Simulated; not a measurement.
# In2Au: energies, forces and stress near the listed structure, part 2 of 2

How do energy, forces, pressure and gap of In2Au change under moves of single atoms, further strains and shifts, distortions that keep the symmetry, other functionals? Each case is one self-consistent run.

DFT PBE, scalar-relativistic, plane waves, PAW. The steps go on from the part before.

### Step 6. One atom moved

What differs from the listed cell: atom 1 (In) moved by 0.38 Å.

Contents of input.yaml:

```yaml
crystal:
  lattice:
    - [0.0, 3.251, 3.251]
    - [3.251, 0.0, 3.251]
    - [3.251, 3.251, 0.0]
  atoms:
    - { symbol: In, position: [0.3394386343, 0.2488818825, 0.179337127] }
    - { symbol: In, position: [0.75, 0.75, 0.75] }
    - { symbol: Au, position: [0.0, 0.0, 0.0] }
basis:
  ecutwfc: 420
kpoints:
  mp_grid: { grid: [10, 10, 10] }
hamiltonian:
  xc: pbe
scf:
  occupations: { method: gaussian, width: 0.1 }
output:
  forces: true
  stress: true
  eigenvalues: true
  populations: true
  write_density: true
  write_potential: true
  elf: true
  volumetric_format: npy
```

Started as:

```
$ dft run input.yaml --threads 1 --pin off --max-ram 1331MiB --backend cpu --events-out ev --progress --plain --runs-dir out
```

Standard output (excerpt; [...] marks lines left out):

```text
Warning: RAYON_NUM_THREADS=1 ignored (pool sized by the plan → 1); use --threads N
[...]
Pseudopotentials: kind: paw
Pseudopotential: In, paw, valence charge 13, recommended cutoff 420 eV (normal), In.paw
Pseudopotential: Au, paw, valence charge 19, recommended cutoff 420 eV (normal), Au.paw
Functional definition: PBE
[...]
Crystal: 3 atoms, lattice volume = 68.720 Å³
Basis set: ecut = 420 eV, 1363 PW (Γ), exchange–correlation on 64×64×64 points (8 copies of the dense FFT grid, shifted against one another)
Bands: 27, of which v1, the nominal top of the filled ones, is band 23 counted from 1 (22 counted from 0)
Symmetry: 1 space group operations
Space group: P1 (ITA 1), of the structure as read, at distance tolerance 4.1e-5 Å
k-points: 504 of 1000 (time reversal used)
[...]
SCF iter   1: F=—  HF=-24345.203246 eV  |F-HF|=—  |Δ(HF+E_count)|=         —  Δρ=1.35e-3  dr2=1.45e-3  ethr=1.77e-3  ⟨swp⟩=6.1  Hψ=55944  notcnv=0
[...]
SCF iter   7: F=-24345.204419 eV  HF=-24345.204419 eV  |F-HF|=9.31e-9  |Δ(HF+E_count)|=   2.64e-7  Δρ=8.45e-6  dr2=6.13e-8  ethr=2.22e-10  ⟨swp⟩=8.1  Hψ=97403  notcnv=0
[...]
SCF converged after 7 iterations
Free energy (F): -24345.204419 eV
[...]
E sigma→0 (E₀):  -24345.202260 eV
Entropy (-TS):   -0.004318 eV (-1.439 meV/atom)
Fermi energy:    13.041774 eV
[...]
--- Forces (eV/Å), atoms counted from 1 ---
  atom   1  In     1.71543046    -1.41451668    -1.93689548
  atom   2  In    -0.40521112     0.09749837     0.54746747
  atom   3  Au    -1.31033165     1.31713244     1.38954595
[...]
--- Stress (GPa, compression-positive) ---
        9.114079      -5.288481      -2.797471
       -5.288481       8.967242       4.546088
       -2.797471       4.546087       9.426760
  P = ⅓ Tr σ = 9.1694 GPa (91.694 kbar)
--- Band table (eV; the first three rows and the last of 504) ---
[... band rows left out ...]
[...]
--- Löwdin populations: 3 sites ---
  site symbol       q [e]
     0     In     13.2290
     1     In     13.2426
     2     Au     18.3713
  spilling = 0.003490 (of n_electrons = 45.000000)
```

Run time: 3.1 min. Hardware: 1 thread of an x86-64 CPU, shared host; peak memory 0.99 GiB.

Site by site:

| atom | Löwdin electrons |
| --- | --- |
| In1 | 13.23 |
| In2 | 13.24 |
| Au3 | 18.37 |

The Löwdin counts miss 0.16 of the 45 electrons, which the atomic orbitals do not span, so they are no charges.

Density in a lattice plane of the grid's cell (edges 4.60 and 4.60 Å, at 0.000 of the third edge), which holds Au.

Values in e/Å³, 12 rows by 12 columns:
```
 9.76  9.65  4.35  0.85  0.28  0.20  0.21  0.22  0.22  0.31  0.88  4.41
 2.89  4.37  2.75  0.80  0.31  0.23  0.26  0.30  0.27  0.24  0.33  0.87
 0.49  0.84  0.79  0.46  0.26  0.22  0.30  0.45  0.46  0.31  0.22  0.27
 0.18  0.24  0.27  0.24  0.19  0.18  0.25  0.45  0.60  0.45  0.24  0.17
 0.12  0.13  0.15  0.16  0.16  0.15  0.18  0.29  0.45  0.44  0.27  0.16
 0.11  0.11  0.14  0.17  0.18  0.17  0.16  0.19  0.26  0.29  0.24  0.16
 0.13  0.12  0.15  0.23  0.30  0.27  0.20  0.18  0.20  0.23  0.22  0.17
 0.19  0.14  0.16  0.26  0.45  0.50  0.35  0.24  0.24  0.29  0.32  0.27
 0.50  0.25  0.18  0.23  0.42  0.61  0.51  0.34  0.33  0.51  0.83  0.87
 2.89  0.85  0.30  0.21  0.27  0.42  0.46  0.37  0.40  0.87  2.77  4.38
 9.76  4.40  0.86  0.28  0.20  0.24  0.29  0.30  0.37  0.92  4.37  9.66
15.03  9.74  2.87  0.51  0.22  0.19  0.21  0.22  0.27  0.56  2.89  9.75
```
Columns run along the first of these edges and rows up along the second, over one cell in 12 and 12 even steps from the bottom left corner. Atoms in the plane (fractional): Au at (0.00, 0.00).

ELF in the same plane.

Values, 12 rows by 12 columns:
```
0.63 0.63 0.52 0.33 0.32 0.33 0.30 0.29 0.34 0.34 0.35 0.52
0.48 0.52 0.47 0.34 0.31 0.30 0.24 0.23 0.24 0.29 0.32 0.35
0.32 0.35 0.35 0.30 0.31 0.29 0.23 0.25 0.25 0.23 0.28 0.31
0.30 0.30 0.30 0.30 0.31 0.30 0.23 0.25 0.28 0.25 0.22 0.28
0.27 0.27 0.27 0.28 0.29 0.31 0.27 0.23 0.25 0.25 0.22 0.25
0.25 0.24 0.24 0.23 0.23 0.26 0.29 0.27 0.23 0.22 0.22 0.25
0.27 0.25 0.23 0.21 0.22 0.22 0.25 0.31 0.31 0.28 0.28 0.28
0.31 0.29 0.25 0.22 0.26 0.26 0.23 0.29 0.35 0.33 0.32 0.32
0.32 0.31 0.29 0.23 0.25 0.28 0.25 0.25 0.33 0.32 0.35 0.36
0.48 0.35 0.31 0.29 0.23 0.24 0.25 0.24 0.32 0.35 0.46 0.52
0.63 0.52 0.35 0.32 0.30 0.25 0.23 0.26 0.33 0.35 0.51 0.63
0.79 0.64 0.47 0.30 0.34 0.33 0.31 0.32 0.35 0.32 0.46 0.64
```
Columns run along the first of these edges and rows up along the second, over one cell in 12 and 12 even steps from the bottom left corner. Atoms in the plane (fractional): Au at (0.00, 0.00).

Both are smooth fields of the valence electrons: close to the nuclei they are not physical.

Sizes of the forces (eV/Å): In1 2.95, In2 0.69, Au3 2.32.

### Step 7. A change within the space group

What differs from the listed cell: strain xx, yy, zz, yz, xz, xy = +3.7, +3.7, +3.7, +0.0, +0.0, +0.0 %.

Contents of input.yaml:

```yaml
crystal:
  lattice:
    - [0.0, 3.37115696, 3.37115696]
    - [3.37115696, 0.0, 3.37115696]
    - [3.37115696, 3.37115696, 0.0]
  atoms:
    - { symbol: In, position: [0.25, 0.25, 0.25] }
    - { symbol: In, position: [0.75, 0.75, 0.75] }
    - { symbol: Au, position: [0.0, 0.0, 0.0] }
basis:
  ecutwfc: 420
kpoints:
  mp_grid: { grid: [12, 12, 12] }
hamiltonian:
  xc: pbe
scf:
  occupations: { method: gaussian, width: 0.1 }
output:
  forces: true
  stress: true
  eigenvalues: true
```

Started as:

```
$ dft run input.yaml --threads 1 --pin off --max-ram 1331MiB --backend cpu --events-out ev --progress --plain --runs-dir out
```

Standard output (excerpt; [...] marks lines left out):

```text
Warning: RAYON_NUM_THREADS=1 ignored (pool sized by the plan → 1); use --threads N
[...]
[... 4 set-up lines as earlier in the session ...]
[...]
Crystal: 3 atoms, lattice volume = 76.624 Å³
Basis set: ecut = 420 eV, 1459 PW (Γ), exchange–correlation on 64×64×64 points (8 copies of the dense FFT grid, shifted against one another)
Bands: 27, of which v1, the nominal top of the filled ones, is band 23 counted from 1 (22 counted from 0)
[... 2 set-up lines as earlier in the session ...]
k-points: 72 of 1728
[...]
SCF iter   1: F=—  HF=-24345.743913 eV  |F-HF|=—  |Δ(HF+E_count)|=         —  Δρ=1.56e-3  dr2=1.69e-3  ethr=1.77e-3  ⟨swp⟩=5.9  Hψ=7865  notcnv=0
[...]
SCF iter   7: F=-24345.744709 eV  HF=-24345.744709 eV  |F-HF|=2.56e-8  |Δ(HF+E_count)|=   5.98e-7  Δρ=7.02e-6  dr2=4.67e-8  ethr=2.22e-10  ⟨swp⟩=4.7  Hψ=8859  notcnv=0
[...]
SCF converged after 7 iterations
Free energy (F): -24345.744709 eV
[...]
E sigma→0 (E₀):  -24345.742450 eV
Entropy (-TS):   -0.004517 eV (-1.506 meV/atom)
Fermi energy:    11.214582 eV
[...]
--- Forces (eV/Å), atoms counted from 1 ---
  atom   1  In     0.00000000    -0.00000000    -0.00000000
  atom   2  In    -0.00000000    -0.00000000     0.00000000
  atom   3  Au    -0.00000000     0.00000000    -0.00000000
[...]
--- Stress (GPa, compression-positive) ---
       -1.063126       0.000000       0.000000
       -0.000000      -1.063126      -0.000000
       -0.000000      -0.000000      -1.063126
  P = ⅓ Tr σ = -1.0631 GPa (-10.631 kbar)
--- Band table (eV; the first three rows and the last of 72) ---
[... band rows left out ...]
[...]
```

It took 14 s on 1 thread of an x86-64 CPU, shared host; peak memory 0.44 GiB.

### Step 8. A distortion of lower symmetry

What differs from the listed cell: strain xx, yy, zz, yz, xz, xy = +5.3, +2.3, +5.3, +0.0, +0.0, +0.0 %.

Contents of input.yaml:

```yaml
crystal:
  lattice:
    - [0.0, 3.32645571, 3.42398571]
    - [3.42398571, 0.0, 3.42398571]
    - [3.42398571, 3.32645571, 0.0]
  atoms:
    - { symbol: In, position: [0.25, 0.25, 0.25] }
    - { symbol: In, position: [0.75, 0.75, 0.75] }
    - { symbol: Au, position: [0.0, 0.0, 0.0] }
basis:
  ecutwfc: 420
kpoints:
  mp_grid: { grid: [10, 10, 10] }
hamiltonian:
  xc: pbe
scf:
  occupations: { method: gaussian, width: 0.1 }
output:
  forces: true
  stress: true
  eigenvalues: true
  populations: true
```

Started as:

```
$ dft run input.yaml --threads 1 --pin off --max-ram 1331MiB --backend cpu --events-out ev --progress --plain --runs-dir out
```

Standard output (excerpt; [...] marks lines left out):

```text
Warning: RAYON_NUM_THREADS=1 ignored (pool sized by the plan → 1); use --threads N
[...]
[... 4 set-up lines as earlier in the session ...]
[...]
Crystal: 3 atoms, lattice volume = 77.997 Å³
Basis set: ecut = 420 eV, 1463 PW (Γ), exchange–correlation on 64×72×64 points (8 copies of the dense FFT grid, shifted against one another)
Bands: 27, of which v1, the nominal top of the filled ones, is band 23 counted from 1 (22 counted from 0)
[... 2 set-up lines as earlier in the session ...]
k-points: 102 of 1000
[...]
SCF iter   1: F=—  HF=-24345.726438 eV  |F-HF|=—  |Δ(HF+E_count)|=         —  Δρ=1.42e-3  dr2=1.46e-3  ethr=1.77e-3  ⟨swp⟩=6.0  Hψ=11228  notcnv=0
[...]
SCF iter   6: F=-24345.727220 eV  HF=-24345.727220 eV  |F-HF|=6.84e-10  |Δ(HF+E_count)|=   3.74e-8  Δρ=2.39e-6  dr2=6.64e-9  ethr=2.22e-10  ⟨swp⟩=6.5  Hψ=12006  notcnv=0
[...]
SCF converged after 6 iterations
Free energy (F): -24345.727220 eV
[...]
E sigma→0 (E₀):  -24345.723711 eV
Entropy (-TS):   -0.007019 eV (-2.340 meV/atom)
Fermi energy:    10.913657 eV
[...]
--- Forces (eV/Å), atoms counted from 1 ---
  atom   1  In     0.00000000     0.00000000    -0.00000000
  atom   2  In    -0.00000000     0.00000000     0.00000000
  atom   3  Au     0.00000000    -0.00000000    -0.00000000
[...]
--- Stress (GPa, compression-positive) ---
       -2.162331       0.000000       0.000000
        0.000000      -1.462196       0.000000
        0.000000       0.000000      -2.162331
  P = ⅓ Tr σ = -1.9290 GPa (-19.290 kbar)
--- Band table (eV; the first three rows and the last of 102) ---
[... band rows left out ...]
[...]
--- Löwdin populations: 3 sites ---
  site symbol       q [e]
     0     In     13.2018
     1     In     13.2018
     2     Au     18.4517
  spilling = 0.003217 (of n_electrons = 45.000000)
```

Wall time 21 s (1 thread of an x86-64 CPU, shared host); peak memory 0.47 GiB.

Per atom:

| atom | Löwdin electrons |
| --- | --- |
| In1 | 13.20 |
| In2 | 13.20 |
| Au3 | 18.45 |

### Step 9. All points side by side

What follows sums up all 2 parts.

| step | case | energy (meV/atom) | pressure (GPa) | largest force (eV/Å) | gap on the mesh (eV) |
| --- | --- | --- | --- | --- | --- |
| 2 | a change within a subgroup | +0.0 | -1.9 | 0.00 | 0.00 |
| 3 | a change within the space group | -0.3* | 2.2 | 0.00 | 0.00 |
| 5 | another functional, on a distorted cell: PBEsol | n/a | 13.8 | 0.00 | 0.00 |
| 6 | one atom moved | +174.8 | 9.2 | 2.95 | 0.00 |
| 7 | a change within the space group | -5.2* | -1.1 | 0.00 | 0.00 |
| 8 | a distortion of lower symmetry | +1.0 | -1.9 | 0.00 | 0.00 |

Energies are counted from step 2, with the smearing taken to zero; a star marks another k mesh, which can shift energies by itself, so starred rows don't rank against the others. Other atoms or functionals have another zero of energy (n/a). A gap of 0.00 means none on the mesh at this level.

Among the distorted cells of the listed formula and level the largest force, 2.95 eV/Å, acts on In1 in step 6. The distorted cells of the listed formula and level show no gap on the mesh. Spin-orbit coupling is left out for Au.
